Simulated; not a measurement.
**Br₃HOSi: trial inputs and their diagnosis**

3 inputs were typed for Br₃HOSi. Each is run as it stands; the log then has to tell whether the result can be used.

Program: an electronic-structure code, Gaussian basis. Level of theory: the settings change from run to run. These are calculated values, not measurements.

**1. The geometry**

The structure was relaxed beforehand with PBE0-D4 in a triple-zeta def2 set.

SMILES `O[Si](Br)(Br)Br`, 6 atoms, charge 0, spin multiplicity 1.

Atoms are counted from 1 here; the program's logs count them from 0.

Bond lengths: O1–Si2 1.620 Å, O1–H6 0.960 Å, Si2–Br3 2.202 Å, Si2–Br4 2.202 Å, Si2–Br5 2.185 Å. Angles: Si2–O1–H6 117.9°, O1–Si2–Br3 111.0°, O1–Si2–Br4 111.0°, O1–Si2–Br5 106.3°, Br3–Si2–Br4 108.0°, Br3–Si2–Br5 110.3°, Br4–Si2–Br5 110.3°.

**2. Attempt 1**

Contents of in.yaml:

```yaml
crystal:
  periodic: [false, false, false]
  atoms:
    - {symbol: O, position_ang: [-0.845092, 0.397926, 0.993150]}
    - {symbol: Si, position_ang: [0.172582, 0.069432, -0.223580]}
    - {symbol: Br, position_ang: [1.986817, -0.935834, 0.516043]}
    - {symbol: Br, position_ang: [-0.777897, -1.246547, -1.711538]}
    - {symbol: Br, position_ang: [0.686842, 1.990148, -1.129351]}
    - {symbol: H, position_ang: [-1.181151, -0.339226, 1.509075]}
basis:
  gaussian: {orbitals: pcseg-2, final_grid: {core_spheres: 1, valence_spheres: 1, degree: 5}}
total_charge: -1
magnetization: {spin_polarized: true, initial_magnetization: 1}
hamiltonian: {xc: {name: wB97M-V}}
output: {forces: true}
```

The run is started by

```bash
dft run in.yaml --threads 4 --pin off --events-out ev --progress --plain --max-ram 11315MiB
```

What it wrote, cut to the lines that bear on the results:

```text
Functional definition: wB97M-V
  name "wB97M-V"
  cite "Mardirossian & Head-Gordon, J. Chem. Phys. 144, 214110 (2016) doi:10.1063/1.4952647"
  cite "Becke, J. Chem. Phys. 107, 8554 (1997) doi:10.1063/1.475007"
  cite "Vydrov & Van Voorhis, J. Chem. Phys. 133, 244103 (2010) doi:10.1063/1.3521275"
  # Of w^i u^j: cxij and so on, Table III.
[...]
  gx(w, u) = 1 - cx + cx01*u + cx10*w
  gss(w, u) = css00 + css04*u^4 + css10*w + css20*w^2 + css43*w^4*u^3
  gos(w, u) = cos00 + cos10*w + (cos20 + cos21*u)*w^2 + (cos60 + cos61*u)*w^6
[...]
      + integral(e_c_pw_mod_opposite_spin*gos(b97_w_opposite, b97_u_opposite)) + vv10(b, c)
1336 factors; integrals over basis functions are off by at most 8.9e-4 eV
245 factors; integrals over basis functions are off by at most 2.3e-5 eV
[...]
mean field -220060.13261425 eV, -8087.0607114584 hartree, gradient 2.9e-5 eV, S^2 0.753675; 2 other end points of the search recorded, 0 dependent functions left out
[...]
reference -220060.13265584 eV, -8087.0607129869 hartree; 65, 64 occupied and 142, 143 virtual orbitals, 1336 factors
Total energy: -220060.13265584 eV, -8087.0607129869 hartree
Atom 0 at    -0.845092     0.397926     0.993150 Å, force     1.168591    -7.281664    -0.433272 eV/Å
Atom 1 at     0.172582     0.069432    -0.223580 Å, force    -5.991647     1.891922     7.161148 eV/Å
Atom 2 at     1.986817    -0.935834     0.516043 Å, force     3.037279    -1.503068     2.082264 eV/Å
Atom 3 at    -0.777897    -1.246547    -1.711538 Å, force    -2.432870    -2.120476    -2.323527 eV/Å
Atom 4 at     0.686842     1.990148    -1.129351 Å, force     1.188782     3.790172    -2.005895 eV/Å
Atom 5 at    -1.181151    -0.339226     1.509075 Å, force     3.029864     5.223114    -4.480718 eV/Å
Dipole moment:    -0.172488    -0.166986     0.236122 e Å
```

It took 37 s on 4 threads of Arm Neoverse V2, shared host; peak memory 1.2 GiB.

What is wrong: The run converged, but a converged run isn't a right one. The integration grid is far too coarse. It also asks for charge -1 and multiplicity 2, another species or state than the molecule above. Its energy carries the error of the grid. To mend it, drop final_grid and take the default grid, and set charge and spin to those of the species named.

**3. Attempt 2**

Contents of in.yaml:

```yaml
crystal:
  periodic: [false, false, false]
  atoms:
    - {symbol: O, position_ang: [-1.612872, 0.717082, 1.779296]}
    - {symbol: Si, position_ang: [0.320205, 0.133748, -0.451618]}
    - {symbol: Br, position_ang: [3.665882, -1.711719, 0.976329]}
    - {symbol: Br, position_ang: [-1.509106, -2.308769, -3.226132]}
    - {symbol: Br, position_ang: [1.339136, 3.789795, -2.132820]}
    - {symbol: H, position_ang: [-2.215144, -0.670417, 2.910074]}
basis:
  gaussian: {orbitals: def2-TZVPD}
hamiltonian: {xc: {name: BHLYP}, dispersion: d3bjatm}
output: {forces: true}
```

Same command.

What it wrote, cut to the lines that bear on the results:

```text
Functional definition: BHLYP
  name "BHLYP"
  cite "Becke, J. Chem. Phys. 98, 1372 (1993) doi:10.1063/1.464304"
  cite "Becke, Phys. Rev. A 38, 3098 (1988) doi:10.1103/PhysRevA.38.3098"
  cite "Lee, Yang & Parr, Phys. Rev. B 37, 785 (1988) doi:10.1103/PhysRevB.37.785"
[...]
2059 factors; their error is unknown
[...]
mean field -220062.86811135 eV, -8087.1612391227 hartree, gradient 7.1e-6 eV, S^2 0.000000; 6 other end points of the search recorded, 0 dependent functions left out
[...]
reference -220062.86840366 eV, -8087.1612498648 hartree; 64, 64 occupied and 199, 199 virtual orbitals, 2059 factors
Total energy: -220063.02476528 eV, -8087.1669960484 hartree
Atom 0 at    -1.612872     0.717082     1.779296 Å, force     0.040989    -3.484397     0.918960 eV/Å
Atom 1 at     0.320205     0.133748    -0.451618 Å, force    -1.090620     0.144039     1.377320 eV/Å
Atom 2 at     3.665882    -1.711719     0.976329 Å, force    -0.722710     0.400544    -0.320790 eV/Å
Atom 3 at    -1.509106    -2.308769    -3.226132 Å, force     0.378013     0.492735     0.548379 eV/Å
Atom 4 at     1.339136     3.789795    -2.132820 Å, force    -0.194739    -0.710589     0.319036 eV/Å
Atom 5 at    -2.215144    -0.670417     2.910074 Å, force     1.589066     3.157669    -2.842905 eV/Å
Dipole moment:    -0.199659    -0.206636     0.293290 e Å
```

Run time: 64 s. Hardware: 4 threads of Arm Neoverse V2, shared host; peak memory 1.7 GiB.

What is wrong: It ended without an error, which proves nothing about the input. The coordinates are in bohr but typed as ångström. The shortest distance is 1.89 Å (O1–H6), against 0.96 Å in the relaxed molecule. Its energy is no property of the relaxed molecule. Cure: take the coordinates from the file in ångström.

**4. Attempt 3**

Contents of in.yaml:

```yaml
crystal:
  periodic: [true, true, true]
  atoms:
    - {symbol: O, position_ang: [-0.845092, 0.397926, 0.993150]}
    - {symbol: Si, position_ang: [0.172582, 0.069432, -0.223580]}
    - {symbol: Br, position_ang: [1.986817, -0.935834, 0.516043]}
    - {symbol: Br, position_ang: [-0.777897, -1.246547, -1.711538]}
    - {symbol: Br, position_ang: [0.686842, 1.990148, -1.129351]}
    - {symbol: H, position_ang: [-1.181151, -0.339226, 1.509075]}
basis:
  gaussian: {orbitals: ANO-RCC-VTZP}
total_charge: 1
magnetization: {spin_polarized: true, initial_magnetization: 1}
hamiltonian: {xc: {name: wPBEh}}
scf: {lower_state_search: light}
```

Launched as before.

What it wrote:

```text
Error: YAML parse error: error: line 2 column 3: crystal: missing field `lattice` (a structure is typed as `lattice` and `atoms`, a molecule's as `atoms` in Å alone, or read from a run's directory, `checkpoint`)
 --> <input>:2:3
  |
1 | crystal:
2 |   periodic: [true, true, true]
  |   ^ crystal: missing field `lattice` (a structure is typed as `lattice` and `atoms`, a molecule's as `atoms` in Å alone, or read from a run's directory, `checkpoint`)
3 |   atoms:
4 |     - {symbol: O, position_ang: [-0.845092, 0.397926, 0.993150]}
  |
```

Run time: 0.05 s. Hardware: 4 threads of Arm Neoverse V2, shared host.

**Diagnosis.** The program refused the input. The molecule is marked periodic without a cell. It also asks for charge 1 and multiplicity 2, another species or state than the molecule above. To mend it, set periodic to false, or give a lattice, and set charge and spin to those of the species named.

**5. Summary**

| attempt | level | ended | cause | time |
| --- | --- | --- | --- | --- |
| 1 | wB97M-V/pcseg-2 | converged | the integration grid is far too coarse | 37 s |
| 2 | BHLYP/def2-TZVPD | converged | the coordinates are in bohr but typed as ångström | 64 s |
| 3 | wPBEh/ANO-RCC-VTZP | refused | the molecule is marked periodic without a cell | 0.05 s |

**Reading.** 2 converged, 1 refused. A refusal costs next to no computing time. The dangerous case is the input that converges on a wrong geometry, charge, spin, basis or grid: often only a look at the input shows it.
